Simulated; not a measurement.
**Br₂H₂O₂Si: Born-Oppenheimer dynamics**

Aim: follow Br₂H₂O₂Si for 30 steps at constant energy (1000 K) and see how far bonds stretch and how energy moves between motion and potential.

Program: an electronic-structure code, Gaussian basis. Level of theory: r2SCAN/6-31G* with rVV10 dispersion. These are calculated values, not measurements.

## 1. The relaxed structure

The geometry comes from an earlier relaxation with PBE0-D4 in a triple-zeta def2 set; it is a stationary point, not always the lowest conformer.

SMILES `O[Si](O)(Br)Br`, 7 atoms, charge 0, spin multiplicity 1.

Atoms are counted from 1 here; the program's logs count them from 0.

Bond lengths: O1–Si2 1.623 Å, O1–H6 0.959 Å, Si2–O3 1.616 Å, Si2–Br4 2.193 Å, Si2–Br5 2.214 Å, O3–H7 0.960 Å. Angles: Si2–O1–H6 118.2°, O1–Si2–O3 109.0°, O1–Si2–Br4 112.2°, O1–Si2–Br5 108.7°, O3–Si2–Br4 106.5°, O3–Si2–Br5 111.7°, Br4–Si2–Br5 108.7°, Si2–O3–H7 117.6°.

## 2. The run

File in.yaml:

```yaml
crystal:
  periodic: [false, false, false]
  atoms:
    - {symbol: O, position_ang: [-0.809160, 0.257376, 1.134909]}
    - {symbol: Si, position_ang: [-0.037043, -0.070709, -0.254486]}
    - {symbol: O, position_ang: [1.120800, -1.161771, 0.030688]}
    - {symbol: Br, position_ang: [-1.368742, -0.955414, -1.755395]}
    - {symbol: Br, position_ang: [0.795523, 1.813601, -1.066679]}
    - {symbol: H, position_ang: [-1.407458, 1.006675, 1.155173]}
    - {symbol: H, position_ang: [1.767380, -0.957757, 0.710291]}
basis:
  gaussian: {orbitals: "6-31G*"}
hamiltonian: {xc: {name: r2SCAN}, dispersion: rvv10}
md: {timestep: 2 fs, n_steps: 30, ensemble: nve, temperature: 1000, initial_velocities: maxwell_boltzmann, seed: 308}
```

Started as:

```sh
dft run in.yaml --threads 4 --pin off --events-out ev --progress --plain --max-ram 10444MiB
```

Output:

```text
Functional definition: r2SCAN+rVV10
  name "r2SCAN+rVV10"
  cite "Furness, Kaplan, Ning, Perdew & Sun, J. Phys. Chem. Lett. 11, 8208 (2020) doi:10.1021/acs.jpclett.0c02405"
  cite "Furness, Kaplan, Ning, Perdew & Sun, J. Phys. Chem. Lett. 11, 9248 (2020) doi:10.1021/acs.jpclett.0c03077"
  cite "Vydrov & Van Voorhis, J. Chem. Phys. 133, 244103 (2010) doi:10.1063/1.3521275"
  cite "Sabatini, Gorni & de Gironcoli, Phys. Rev. B 87, 041108(R) (2013) doi:10.1103/PhysRevB.87.041108"
  cite "Ning et al., Phys. Rev. B 106, 075422 (2022) doi:10.1103/PhysRevB.106.075422"
  parent "r2scan"
  parameter k0 = 0.174
  parameter k1 = 0.065
  parameter a1 = 4.9479
  exchange = r2scan_x(k0 = k0, k1 = k1, a1 = a1)
  correlation = r2scan_c + rvv10(11.95, 0.0093)
1272 factors; their error is unknown
mean field evaluation 1: about -152069.0853 eV, gradient 6.8e1 eV
mean field evaluation 2: about -152045.6441 eV, gradient 1.3e2 eV
mean field evaluation 4: about -152076.8526 eV, gradient 5.4e0 eV
mean field evaluation 8: about -152076.8353 eV, gradient 1.7e-1 eV
mean field evaluation 16: about -152076.8353 eV, gradient 2.2e-5 eV
mean field -152076.83529484 eV, -5588.7206157040 hartree, gradient 2.2e-5 eV, S^2 0.000000; 0 other end points of the search recorded, 0 dependent functions left out
the calculation of the forces begins
reference -152076.83530423 eV, -5588.7206160492 hartree; 51, 51 occupied and 72, 72 virtual orbitals, 1272 factors
md step     0: t =     0.00 fs  T =  1000.0 K  F+E_penalty+E_count = -152076.83529484 eV  E_kin = 0.646300 eV  conserved = -152076.18899484 eV  (26 SCF iters)
these checks for a lower state are left out or cut short: starts, cluster_reference, orbital_swaps, neighbouring_geometries, increment
1272 factors; their error is unknown
mean field -152076.64872094 eV, -5588.7137592398 hartree, gradient 8.7e-6 eV, S^2 0.000000; 0 other end points of the search recorded, 0 dependent functions left out
the calculation of the forces begins
reference -152076.64873035 eV, -5588.7137595856 hartree; 51, 51 occupied and 72, 72 virtual orbitals, 1272 factors
md step     1: t =     2.00 fs  T =   807.5 K  F+E_penalty+E_count = -152076.64872094 eV  E_kin = 0.521868 eV  conserved = -152076.12685285 eV  (30 SCF iters)
these checks for a lower state are left out or cut short: starts, cluster_reference, orbital_swaps, neighbouring_geometries, increment
1272 factors; their error is unknown
mean field -152076.64398674 eV, -5588.7135852609 hartree, gradient 8.0e-6 eV, S^2 0.000000; 0 other end points of the search recorded, 0 dependent functions left out
the calculation of the forces begins
reference -152076.64399614 eV, -5588.7135856065 hartree; 51, 51 occupied and 72, 72 virtual orbitals, 1272 factors
md step     2: t =     4.00 fs  T =   746.8 K  F+E_penalty+E_count = -152076.64398674 eV  E_kin = 0.482660 eV  conserved = -152076.16132694 eV  (29 SCF iters)
[... from here on, the SCF cycles and remarks between the steps are left out ...]
md step     3: t =     6.00 fs  T =   524.3 K  F+E_penalty+E_count = -152076.44544632 eV  E_kin = 0.338883 eV  conserved = -152076.10656314 eV  (28 SCF iters)
md step     4: t =     8.00 fs  T =   563.6 K  F+E_penalty+E_count = -152076.55444658 eV  E_kin = 0.364240 eV  conserved = -152076.19020691 eV  (28 SCF iters)
md step     5: t =    10.00 fs  T =   529.1 K  F+E_penalty+E_count = -152076.48335787 eV  E_kin = 0.341937 eV  conserved = -152076.14142101 eV  (29 SCF iters)
md step     6: t =    12.00 fs  T =   712.0 K  F+E_penalty+E_count = -152076.64416844 eV  E_kin = 0.460145 eV  conserved = -152076.18402380 eV  (29 SCF iters)
md step     7: t =    14.00 fs  T =   674.7 K  F+E_penalty+E_count = -152076.56526489 eV  E_kin = 0.436059 eV  conserved = -152076.12920607 eV  (29 SCF iters)
md step     8: t =    16.00 fs  T =   729.1 K  F+E_penalty+E_count = -152076.67227405 eV  E_kin = 0.471206 eV  conserved = -152076.20106777 eV  (28 SCF iters)
md step     9: t =    18.00 fs  T =   547.8 K  F+E_penalty+E_count = -152076.50729301 eV  E_kin = 0.354011 eV  conserved = -152076.15328155 eV  (30 SCF iters)
md step    10: t =    20.00 fs  T =   510.5 K  F+E_penalty+E_count = -152076.52059552 eV  E_kin = 0.329911 eV  conserved = -152076.19068473 eV  (29 SCF iters)
md step    11: t =    22.00 fs  T =   318.2 K  F+E_penalty+E_count = -152076.33699773 eV  E_kin = 0.205675 eV  conserved = -152076.13132321 eV  (30 SCF iters)
md step    12: t =    24.00 fs  T =   325.9 K  F+E_penalty+E_count = -152076.40709643 eV  E_kin = 0.210659 eV  conserved = -152076.19643741 eV  (30 SCF iters)
md step    13: t =    26.00 fs  T =   230.1 K  F+E_penalty+E_count = -152076.30244479 eV  E_kin = 0.148690 eV  conserved = -152076.15375453 eV  (29 SCF iters)
md step    14: t =    28.00 fs  T =   362.5 K  F+E_penalty+E_count = -152076.43089563 eV  E_kin = 0.234296 eV  conserved = -152076.19659976 eV  (30 SCF iters)
md step    15: t =    30.00 fs  T =   373.3 K  F+E_penalty+E_count = -152076.37359193 eV  E_kin = 0.241289 eV  conserved = -152076.13230245 eV  (30 SCF iters)
md step    16: t =    32.00 fs  T =   554.6 K  F+E_penalty+E_count = -152076.55298176 eV  E_kin = 0.358453 eV  conserved = -152076.19452911 eV  (29 SCF iters)
md step    17: t =    34.00 fs  T =   542.0 K  F+E_penalty+E_count = -152076.50686833 eV  E_kin = 0.350275 eV  conserved = -152076.15659348 eV  (29 SCF iters)
md step    18: t =    36.00 fs  T =   627.4 K  F+E_penalty+E_count = -152076.60982014 eV  E_kin = 0.405490 eV  conserved = -152076.20433064 eV  (29 SCF iters)
md step    19: t =    38.00 fs  T =   472.5 K  F+E_penalty+E_count = -152076.43678543 eV  E_kin = 0.305364 eV  conserved = -152076.13142137 eV  (29 SCF iters)
md step    20: t =    40.00 fs  T =   419.4 K  F+E_penalty+E_count = -152076.44797104 eV  E_kin = 0.271032 eV  conserved = -152076.17693953 eV  (30 SCF iters)
md step    21: t =    42.00 fs  T =   234.1 K  F+E_penalty+E_count = -152076.29049130 eV  E_kin = 0.151269 eV  conserved = -152076.13922233 eV  (30 SCF iters)
md step    22: t =    44.00 fs  T =   299.2 K  F+E_penalty+E_count = -152076.38401964 eV  E_kin = 0.193342 eV  conserved = -152076.19067770 eV  (30 SCF iters)
md step    23: t =    46.00 fs  T =   292.2 K  F+E_penalty+E_count = -152076.30689486 eV  E_kin = 0.188862 eV  conserved = -152076.11803284 eV  (29 SCF iters)
md step    24: t =    48.00 fs  T =   466.4 K  F+E_penalty+E_count = -152076.45927171 eV  E_kin = 0.301436 eV  conserved = -152076.15783613 eV  (29 SCF iters)
md step    25: t =    50.00 fs  T =   450.7 K  F+E_penalty+E_count = -152076.41775495 eV  E_kin = 0.291256 eV  conserved = -152076.12649884 eV  (29 SCF iters)
md step    26: t =    52.00 fs  T =   551.0 K  F+E_penalty+E_count = -152076.53963067 eV  E_kin = 0.356103 eV  conserved = -152076.18352729 eV  (30 SCF iters)
md step    27: t =    54.00 fs  T =   435.3 K  F+E_penalty+E_count = -152076.37602881 eV  E_kin = 0.281313 eV  conserved = -152076.09471619 eV  (30 SCF iters)
md step    28: t =    56.00 fs  T =   477.5 K  F+E_penalty+E_count = -152076.43927803 eV  E_kin = 0.308634 eV  conserved = -152076.13064357 eV  (29 SCF iters)
md step    29: t =    58.00 fs  T =   330.9 K  F+E_penalty+E_count = -152076.30734349 eV  E_kin = 0.213879 eV  conserved = -152076.09346499 eV  (30 SCF iters)
these checks for a lower state are left out or cut short: starts, cluster_reference, orbital_swaps, neighbouring_geometries, increment
1272 factors; their error is unknown
mean field -152076.43667819 eV, -5588.7059668124 hartree, gradient 1.7e-5 eV, S^2 0.000000; 0 other end points of the search recorded, 0 dependent functions left out
the calculation of the forces begins
reference -152076.43668772 eV, -5588.7059671625 hartree; 51, 51 occupied and 72, 72 virtual orbitals, 1272 factors
1272 factors; their error is unknown
mean field evaluation 256: about -152076.4950 eV, gradient 1.0e-1 eV
mean field -152076.43667819 eV, -5588.7059668124 hartree, gradient 1.7e-5 eV, S^2 0.000000; 1 other end points of the search recorded, 0 dependent functions left out
the calculation of the forces begins
reference -152076.43668772 eV, -5588.7059671625 hartree; 51, 51 occupied and 72, 72 virtual orbitals, 1272 factors
md step    30: t =    60.00 fs  T =   422.8 K  F+E_penalty+E_count = -152076.43667819 eV  E_kin = 0.273225 eV  conserved = -152076.16345341 eV  (29 SCF iters)
Total energy: -152076.43668772 eV, -5588.7059671625 hartree
Atom 0 at    -0.957536     0.091191     1.204124 Å, force     1.145652    -0.162949    -0.686538 eV/Å
Atom 1 at    -0.003094    -0.122474    -0.149363 Å, force     1.660221    -0.838403     0.437422 eV/Å
Atom 2 at     1.343785    -1.176868     0.224147 Å, force    -3.099849     1.084253    -0.858425 eV/Å
Atom 3 at    -1.362292    -0.854498    -1.769377 Å, force     0.278381    -0.381646     0.349039 eV/Å
Atom 4 at     0.762947     1.773906    -1.137740 Å, force     0.001495    -0.386814     0.671247 eV/Å
Atom 5 at    -1.866241     0.315516     0.975625 Å, force    -0.368196     0.107621    -0.014576 eV/Å
Atom 6 at     2.167094    -0.799998     0.533049 Å, force     0.382296     0.577939     0.101832 eV/Å
Dipole moment:    -0.016609     0.123992     0.221706 e Å
```

Wall time 1.8 min (4 threads of Arm Neoverse V2, shared host).

## 3. The trajectory

One row in 2; energies are counted from the first frame:

```
time (fs)  T (K)  potential (meV)  conserved (meV)  Si2–O3 (Å)
      0.0   1000              0.0             0.00       1.616
      4.0    747            191.3            27.67       1.550
      8.0    564            280.8            -1.21       1.537
     12.0    712            191.1             4.97       1.585
     16.0    729            163.0           -12.07       1.664
     20.0    510            314.7            -1.69       1.730
     24.0    326            428.2            -7.44       1.762
     28.0    363            404.4            -7.60       1.750
     32.0    555            282.3            -5.53       1.699
     36.0    627            225.5           -15.34       1.625
     40.0    419            387.3            12.05       1.562
     44.0    299            451.3            -1.68       1.547
     48.0    466            376.0            31.16       1.588
     52.0    551            295.7             5.47       1.659
     56.0    478            396.0            58.35       1.718
     60.0    423            398.6            25.54       1.751
```

Positions (Å) and forces (eV/Å) at 60.0 fs:

```xyz
7

O    -0.958    0.091    1.204    1.146   -0.163   -0.687
Si   -0.003   -0.122   -0.149    1.660   -0.838    0.437
O     1.344   -1.177    0.224   -3.100    1.084   -0.858
Br   -1.362   -0.854   -1.769    0.278   -0.382    0.349
Br    0.763    1.774   -1.138    0.001   -0.387    0.671
H    -1.866    0.316    0.976   -0.368    0.108   -0.015
H     2.167   -0.800    0.533    0.382    0.578    0.102
```

## 4. What came out

```
                              quantity                          value
                                length             30 steps of 2.0 fs
     temperature, first and last frame                    1000, 423 K
              temperature, second half  mean 434 K, from 234 to 627 K
                swing of the potential                        545 meV
largest change of the conserved energy                      95.53 meV
                       range of Si2–O3               1.537 to 1.762 Å
```

In words: The temperature starts at 1000 K and ranges from 230 to 1000 K; in so small a system it swings widely. The conserved energy moves by 95.53 meV, 17.5 % of the potential's swing: the step is long for the fastest motion. Si2–O3 swings most, by 0.22 Å; no bond breaks. A run of 60 fs gives no averages.
